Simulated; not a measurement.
# C₂H₈ClNOSi: a spread of methods and bases, part 2 of 2

Gaussian basis; the settings change from run to run.

## (7) rPW86-PBE/cc-pVTZ

This run has unrestricted orbitals, atoms shaken by 0.03 Å, D3(BJ) dispersion, high accuracy.

in.yaml reads:

```yaml
crystal:
  periodic: [false, false, false]
  atoms:
    - {symbol: C, position_ang: [0.854079, -1.758444, 0.393029]}
    - {symbol: C, position_ang: [1.000053, -0.274459, 0.387428]}
    - {symbol: Si, position_ang: [-0.624982, 0.593834, -0.208430]}
    - {symbol: N, position_ang: [-0.432015, 2.243778, -0.186841]}
    - {symbol: O, position_ang: [-1.186616, 0.198064, -1.671661]}
    - {symbol: Cl, position_ang: [-2.159306, -0.061388, 1.035935]}
    - {symbol: H, position_ang: [0.122264, -2.130904, 1.029985]}
    - {symbol: H, position_ang: [0.673454, -2.125782, -0.579414]}
    - {symbol: H, position_ang: [1.857083, -2.149367, 0.687179]}
    - {symbol: H, position_ang: [1.738594, 0.156055, -0.277245]}
    - {symbol: H, position_ang: [1.201301, 0.189006, 1.348998]}
    - {symbol: H, position_ang: [0.021712, 2.685078, 0.584356]}
    - {symbol: H, position_ang: [-1.152884, 2.856918, -0.573883]}
    - {symbol: H, position_ang: [-1.804950, -0.535377, -1.718687]}
basis:
  gaussian: {orbitals: cc-pVTZ}
magnetization: {spin_polarized: true, initial_magnetization: 0}
hamiltonian: {xc: {name: rPW86-PBE}, dispersion: d3bj}
accuracy: high
output: {forces: true}
```

Launch:

```bash
$ dft run in.yaml --threads 2 --pin off --events-out ev --progress --plain --max-ram 32768MiB --backend cpu
```

Output (excerpt; [...] marks lines left out):

```text
Functional definition: rPW86-PBE
  name "rPW86-PBE"
  cite "Murray, Lee & Langreth, J. Chem. Theory Comput. 5, 2754 (2009) doi:10.1021/ct900365q"
  cite "Perdew, Burke & Ernzerhof, Phys. Rev. Lett. 77, 3865 (1996) doi:10.1103/PhysRevLett.77.3865"
  parent pbe
[...]
5388 factors; integrals over basis functions are off by at most 2.1e-8 eV
[...]
mean field -26178.97167103 eV, -962.0594641660 hartree, gradient 6.4e-8 eV, S^2 0.000000; 0 other end points of the search recorded, 0 dependent functions left out
[...]
reference -26178.97168675 eV, -962.0594647436 hartree; 33, 33 occupied and 267, 267 virtual orbitals, 5388 factors
Total energy: -26179.33639911 eV, -962.0728676756 hartree
Atom 0 at     0.854079    -1.758444     0.393029 Å, force     3.130259     0.123644     0.009626 eV/Å
Atom 1 at     1.000053    -0.274459     0.387428 Å, force    -1.930318     2.008321    -0.451757 eV/Å
[...]
Atom 4 at    -1.186616     0.198064    -1.671661 Å, force    -0.106351    -0.199484    -1.714654 eV/Å
Atom 5 at    -2.159306    -0.061388     1.035935 Å, force    -0.647811    -0.369324     0.755719 eV/Å
Atom 6 at     0.122264    -2.130904     1.029985 Å, force    -1.355512    -0.543834     1.349562 eV/Å
Atom 7 at     0.673454    -2.125782    -0.579414 Å, force    -0.316345    -0.513785    -1.335392 eV/Å
Atom 8 at     1.857083    -2.149367     0.687179 Å, force    -0.640329    -0.360151     0.006439 eV/Å
Atom 9 at     1.738594     0.156055    -0.277245 Å, force     0.548351    -0.345447    -0.389701 eV/Å
Atom 10 at     1.201301     0.189006     1.348998 Å, force     0.122672    -0.200216     0.520103 eV/Å
Atom 11 at     0.021712     2.685078     0.584356 Å, force     0.366121     0.324323     0.477368 eV/Å
Atom 12 at    -1.152884     2.856918    -0.573883 Å, force     0.270392    -0.245969     0.108394 eV/Å
Atom 13 at    -1.804950    -0.535377    -1.718687 Å, force    -0.175060    -0.179189    -0.014852 eV/Å
Dipole moment:     0.179906     0.136739    -0.014814 e Å
```

Wall time 1.8 min (2 threads, shared host); peak memory 3.2 GiB.

Largest force 3.133 eV/Å, dipole 1.09 D, ⟨S²⟩ 0.000.

## (8) LC-wPBE/def2-mTZVP

in.yaml reads:

```yaml
crystal:
  periodic: [false, false, false]
  atoms:
    - {symbol: C, position_ang: [0.888723, -1.745269, 0.361561]}
    - {symbol: C, position_ang: [0.931213, -0.220220, 0.353422]}
    - {symbol: Si, position_ang: [-0.647220, 0.591362, -0.188072]}
    - {symbol: N, position_ang: [-0.463890, 2.275982, -0.189040]}
    - {symbol: O, position_ang: [-1.136434, 0.179452, -1.696522]}
    - {symbol: Cl, position_ang: [-2.153406, -0.100143, 1.084697]}
    - {symbol: H, position_ang: [0.123291, -2.117072, 1.046038]}
    - {symbol: H, position_ang: [0.663572, -2.139592, -0.632524]}
    - {symbol: H, position_ang: [1.846974, -2.167737, 0.672280]}
    - {symbol: H, position_ang: [1.714961, 0.139892, -0.322630]}
    - {symbol: H, position_ang: [1.187189, 0.159760, 1.349228]}
    - {symbol: H, position_ang: [0.004637, 2.747873, 0.566190]}
    - {symbol: H, position_ang: [-1.158756, 2.862168, -0.622473]}
    - {symbol: H, position_ang: [-1.813655, -0.495754, -1.753354]}
basis:
  gaussian: {orbitals: def2-mTZVP}
hamiltonian: {xc: {name: LC-wPBE}}
output: {forces: true}
```

Launched as before.

Output (excerpt; [...] marks lines left out):

```text
Functional definition: LC-wPBE
  name "LC-wPBE"
  cite "Vydrov & Scuseria, J. Chem. Phys. 125, 234109 (2006) doi:10.1063/1.2409292"
  cite "Heyd & Scuseria, J. Chem. Phys. 120, 7274 (2004) doi:10.1063/1.1668634"
  cite "Ernzerhof & Perdew, J. Chem. Phys. 109, 3313 (1998) doi:10.1063/1.476928"
  cite "Perdew, Burke & Ernzerhof, Phys. Rev. Lett. 77, 3865 (1996) doi:10.1103/PhysRevLett.77.3865"
  parent pbe
[...]
1453 factors; their error is unknown
521 factors; integrals over basis functions are off by at most 1.6e-5 eV
[...]
mean field -26139.01819648 eV, -960.5912010578 hartree, gradient 2.7e-5 eV, S^2 0.000000; 0 other end points of the search recorded, 0 dependent functions left out
[...]
reference -26139.01819649 eV, -960.5912010581 hartree; 33, 33 occupied and 116, 116 virtual orbitals, 1453 factors
Total energy: -26139.01819649 eV, -960.5912010581 hartree
[...]
Atom 4 at    -1.136434     0.179452    -1.696522 Å, force    -0.005269     0.014202    -0.098136 eV/Å
Atom 5 at    -2.153406    -0.100143     1.084697 Å, force    -0.032088     0.001804    -0.003821 eV/Å
Atom 6 at     0.123291    -2.117072     1.046038 Å, force     0.052970     0.005418    -0.028290 eV/Å
Atom 7 at     0.663572    -2.139592    -0.632524 Å, force     0.019670     0.014369     0.048585 eV/Å
Atom 8 at     1.846974    -2.167737     0.672280 Å, force    -0.055490     0.026005    -0.016972 eV/Å
Atom 9 at     1.714961     0.139892    -0.322630 Å, force    -0.030942    -0.049616     0.058176 eV/Å
Atom 10 at     1.187189     0.159760     1.349228 Å, force     0.024376    -0.061008    -0.053262 eV/Å
Atom 11 at     0.004637     2.747873     0.566190 Å, force     0.049020     0.071565     0.049080 eV/Å
Atom 12 at    -1.158756     2.862168    -0.622473 Å, force    -0.034551     0.060957    -0.043160 eV/Å
Atom 13 at    -1.813655    -0.495754    -1.753354 Å, force    -0.134385    -0.126401    -0.080161 eV/Å
Dipole moment:     0.169882     0.141938     0.021849 e Å
```

Wall time 5.5 s (2 threads, shared host).

Largest force 0.242 eV/Å, dipole 1.07 D.

## (9) CAM-B3LYP/aug-cc-pVTZ

This run has finite nuclei, D3(BJ) with three-body dispersion.

in.yaml, as its differences from that of step 8:

```diff
@@ -18,4 +18,4 @@
 basis:
-  gaussian: {orbitals: def2-mTZVP}
-hamiltonian: {xc: {name: LC-wPBE}}
+  gaussian: {orbitals: aug-cc-pVTZ, nuclear_model: gaussian}
+hamiltonian: {xc: {name: CAM-B3LYP}, dispersion: d3bjatm}
 output: {forces: true}
```

Launch:

```bash
$ dft run in.yaml --threads 2 --pin off --events-out ev --progress --plain --max-ram 32768MiB --backend cuda --devices 0, --max-vram 18GiB
```

Output (excerpt; [...] marks lines left out):

```text
Functional definition: CAM-B3LYP
  name "CAM-B3LYP"
  cite "Yanai, Tew & Handy, Chem. Phys. Lett. 393, 51 (2004) doi:10.1016/j.cplett.2004.06.011"
  cite "Iikura, Tsuneda, Yanai & Hirao, J. Chem. Phys. 115, 3540 (2001) doi:10.1063/1.1383587"
  cite "Becke, Phys. Rev. A 38, 3098 (1988) doi:10.1103/PhysRevA.38.3098"
  cite "Lee, Yang & Parr, Phys. Rev. B 37, 785 (1988) doi:10.1103/PhysRevB.37.785"
  cite "Vosko, Wilk & Nusair, Can. J. Phys. 58, 1200 (1980) doi:10.1139/p80-159"
[...]
  # Exact exchange under (alpha + beta erf(omega r))/r, Becke's under what is left of 1/r.
[...]
2038 factors; their error is unknown
756 factors; integrals over basis functions are off by at most 2.5e-5 eV
[...]
mean field -26147.45981758 eV, -960.9014249112 hartree, gradient 3.4e-5 eV, S^2 0.000000; 0 other end points of the search recorded, 0 dependent functions left out
[...]
Atom 4 at    -1.136434     0.179452    -1.696522 Å, force    -0.106361    -0.092555    -0.092662 eV/Å
Atom 5 at    -2.153406    -0.100143     1.084697 Å, force    -0.137988    -0.043123     0.094830 eV/Å
Atom 6 at     0.123291    -2.117072     1.046038 Å, force     0.080125     0.029860    -0.065892 eV/Å
Atom 7 at     0.663572    -2.139592    -0.632524 Å, force     0.021913     0.033108     0.091808 eV/Å
Atom 8 at     1.846974    -2.167737     0.672280 Å, force    -0.095779     0.037330    -0.031332 eV/Å
Atom 9 at     1.714961     0.139892    -0.322630 Å, force    -0.080074    -0.051143     0.076319 eV/Å
Atom 10 at     1.187189     0.159760     1.349228 Å, force    -0.020504    -0.046189    -0.103922 eV/Å
Atom 11 at     0.004637     2.747873     0.566190 Å, force    -0.003890     0.005087    -0.033950 eV/Å
Atom 12 at    -1.158756     2.862168    -0.622473 Å, force     0.040226     0.001501     0.006555 eV/Å
Atom 13 at    -1.813655    -0.495754    -1.753354 Å, force     0.000067     0.003365    -0.074387 eV/Å
Dipole moment:     0.169093     0.114524     0.036767 e Å
```

Run time: 9 s. Hardware: 1 × H100 (card shared with other runs) with 2 threads, shared host; peak host memory 1.2 GiB.

Largest force 0.254 eV/Å, dipole 1.00 D.

## (10) rPW86-PBE/def2-mTZVPP

Set apart from the defaults: D3(BJ) dispersion, the search for lower states set to full.

in.yaml, as its differences from that of step 9:

```diff
@@ -18,4 +18,5 @@
 basis:
-  gaussian: {orbitals: aug-cc-pVTZ, nuclear_model: gaussian}
-hamiltonian: {xc: {name: CAM-B3LYP}, dispersion: d3bjatm}
+  gaussian: {orbitals: def2-mTZVPP}
+hamiltonian: {xc: {name: rPW86-PBE}, dispersion: d3bj}
+scf: {lower_state_search: full}
 output: {forces: true}
```

Launch:

```bash
$ dft run in.yaml --threads 2 --pin off --events-out ev --progress --plain --max-ram 32768MiB --backend cpu
```

Output (excerpt; [...] marks lines left out):

```text
Functional definition: rPW86-PBE
  name "rPW86-PBE"
  cite "Murray, Lee & Langreth, J. Chem. Theory Comput. 5, 2754 (2009) doi:10.1021/ct900365q"
  cite "Perdew, Burke & Ernzerhof, Phys. Rev. Lett. 77, 3865 (1996) doi:10.1103/PhysRevLett.77.3865"
  parent pbe
[...]
1643 factors; their error is unknown
[...]
mean field -26178.76429185 eV, -962.0518431218 hartree, gradient 2.2e-5 eV, S^2 0.000000; 0 other end points of the search recorded, 0 dependent functions left out
[...]
reference -26178.76439967 eV, -962.0518470841 hartree; 33, 33 occupied and 147, 147 virtual orbitals, 1643 factors
Total energy: -26179.12793343 eV, -962.0652067034 hartree
Atom 0 at     0.888723    -1.745269     0.361561 Å, force     0.012566    -0.208273     0.007298 eV/Å
Atom 1 at     0.931213    -0.220220     0.353422 Å, force     0.188491     0.142194     0.043649 eV/Å
[...]
Atom 4 at    -1.136434     0.179452    -1.696522 Å, force     0.139765     0.178184    -0.798929 eV/Å
Atom 5 at    -2.153406    -0.100143     1.084697 Å, force    -0.515207    -0.238620     0.436371 eV/Å
Atom 6 at     0.123291    -2.117072     1.046038 Å, force    -0.115224    -0.069989     0.104202 eV/Å
Atom 7 at     0.663572    -2.139592    -0.632524 Å, force    -0.034356    -0.071331    -0.148820 eV/Å
Atom 8 at     1.846974    -2.167737     0.672280 Å, force     0.145559    -0.074015     0.046665 eV/Å
Atom 9 at     1.714961     0.139892    -0.322630 Å, force     0.134305     0.041825    -0.084474 eV/Å
Atom 10 at     1.187189     0.159760     1.349228 Å, force     0.057305     0.052374     0.141234 eV/Å
Atom 11 at     0.004637     2.747873     0.566190 Å, force     0.137338     0.176403     0.247072 eV/Å
Atom 12 at    -1.158756     2.862168    -0.622473 Å, force    -0.223944     0.221391    -0.107002 eV/Å
Atom 13 at    -1.813655    -0.495754    -1.753354 Å, force    -0.403892    -0.395316    -0.075010 eV/Å
Dipole moment:     0.167869     0.132544     0.016429 e Å
```

Run time: 12 s. Hardware: 2 threads, shared host.

Largest force 0.830 eV/Å, dipole 1.03 D.

## (11) The runs in one table

```csv
level,charge,multiplicity,geometry,functions,energy (eV),time
SVWN5/6-31G*,0,1,relaxed,114,-26025.342,1.5 s
r2SCANh/STO-3G,1,2,shaken,46,-25832.040,22 s
wB97M-V/def2-SVPD,0,1,shaken,198,-26123.545,20 s
revPBE/aug-cc-pVTZ,0,1,relaxed,468,-26143.333,4.7 s
SPW92/pcseg-2,0,1,relaxed,300,-26030.305,39 s
rPW86-PBE/cc-pVTZ,0,1,shaken,300,-26179.336,1.8 min
LC-wPBE/def2-mTZVP,0,1,relaxed,149,-26139.018,5.5 s
CAM-B3LYP/aug-cc-pVTZ,0,1,relaxed,468,-26147.754,9 s
rPW86-PBE/def2-mTZVPP,0,1,relaxed,180,-26179.128,12 s
```

## (12) Results

What follows sums up all 2 parts.

```
                                         quantity                       value
                                             runs                           9
                                         quickest         SVWN5/6-31G*, 1.5 s
                                          slowest  rPW86-PBE/cc-pVTZ, 1.8 min
spread of total energies, same state and geometry                    153.8 eV
                  dipole, same state and geometry              1.00 to 1.07 D
```

Run time spans a factor of 71, from SVWN5/6-31G* to rPW86-PBE/cc-pVTZ. The jobs differ in tasks and options as well as level. The totals spread over 154 eV; they can't be compared across methods or bases. At the PBE0-D4/def2-TZVP geometry and in the same state, runs without warnings or point charges leave forces up to 0.98 eV/Å (revPBE/aug-cc-pVTZ), against 32.8 eV/Å where the atoms were moved. At that geometry and state the dipole changes by 7 % between the lowest and highest value.

Hardware for the timed runs behind this: 2 threads (processor not recorded), plus one NVIDIA H100 GPU for 2 of the runs. Some GPUs were shared with other jobs. The program was a development build.
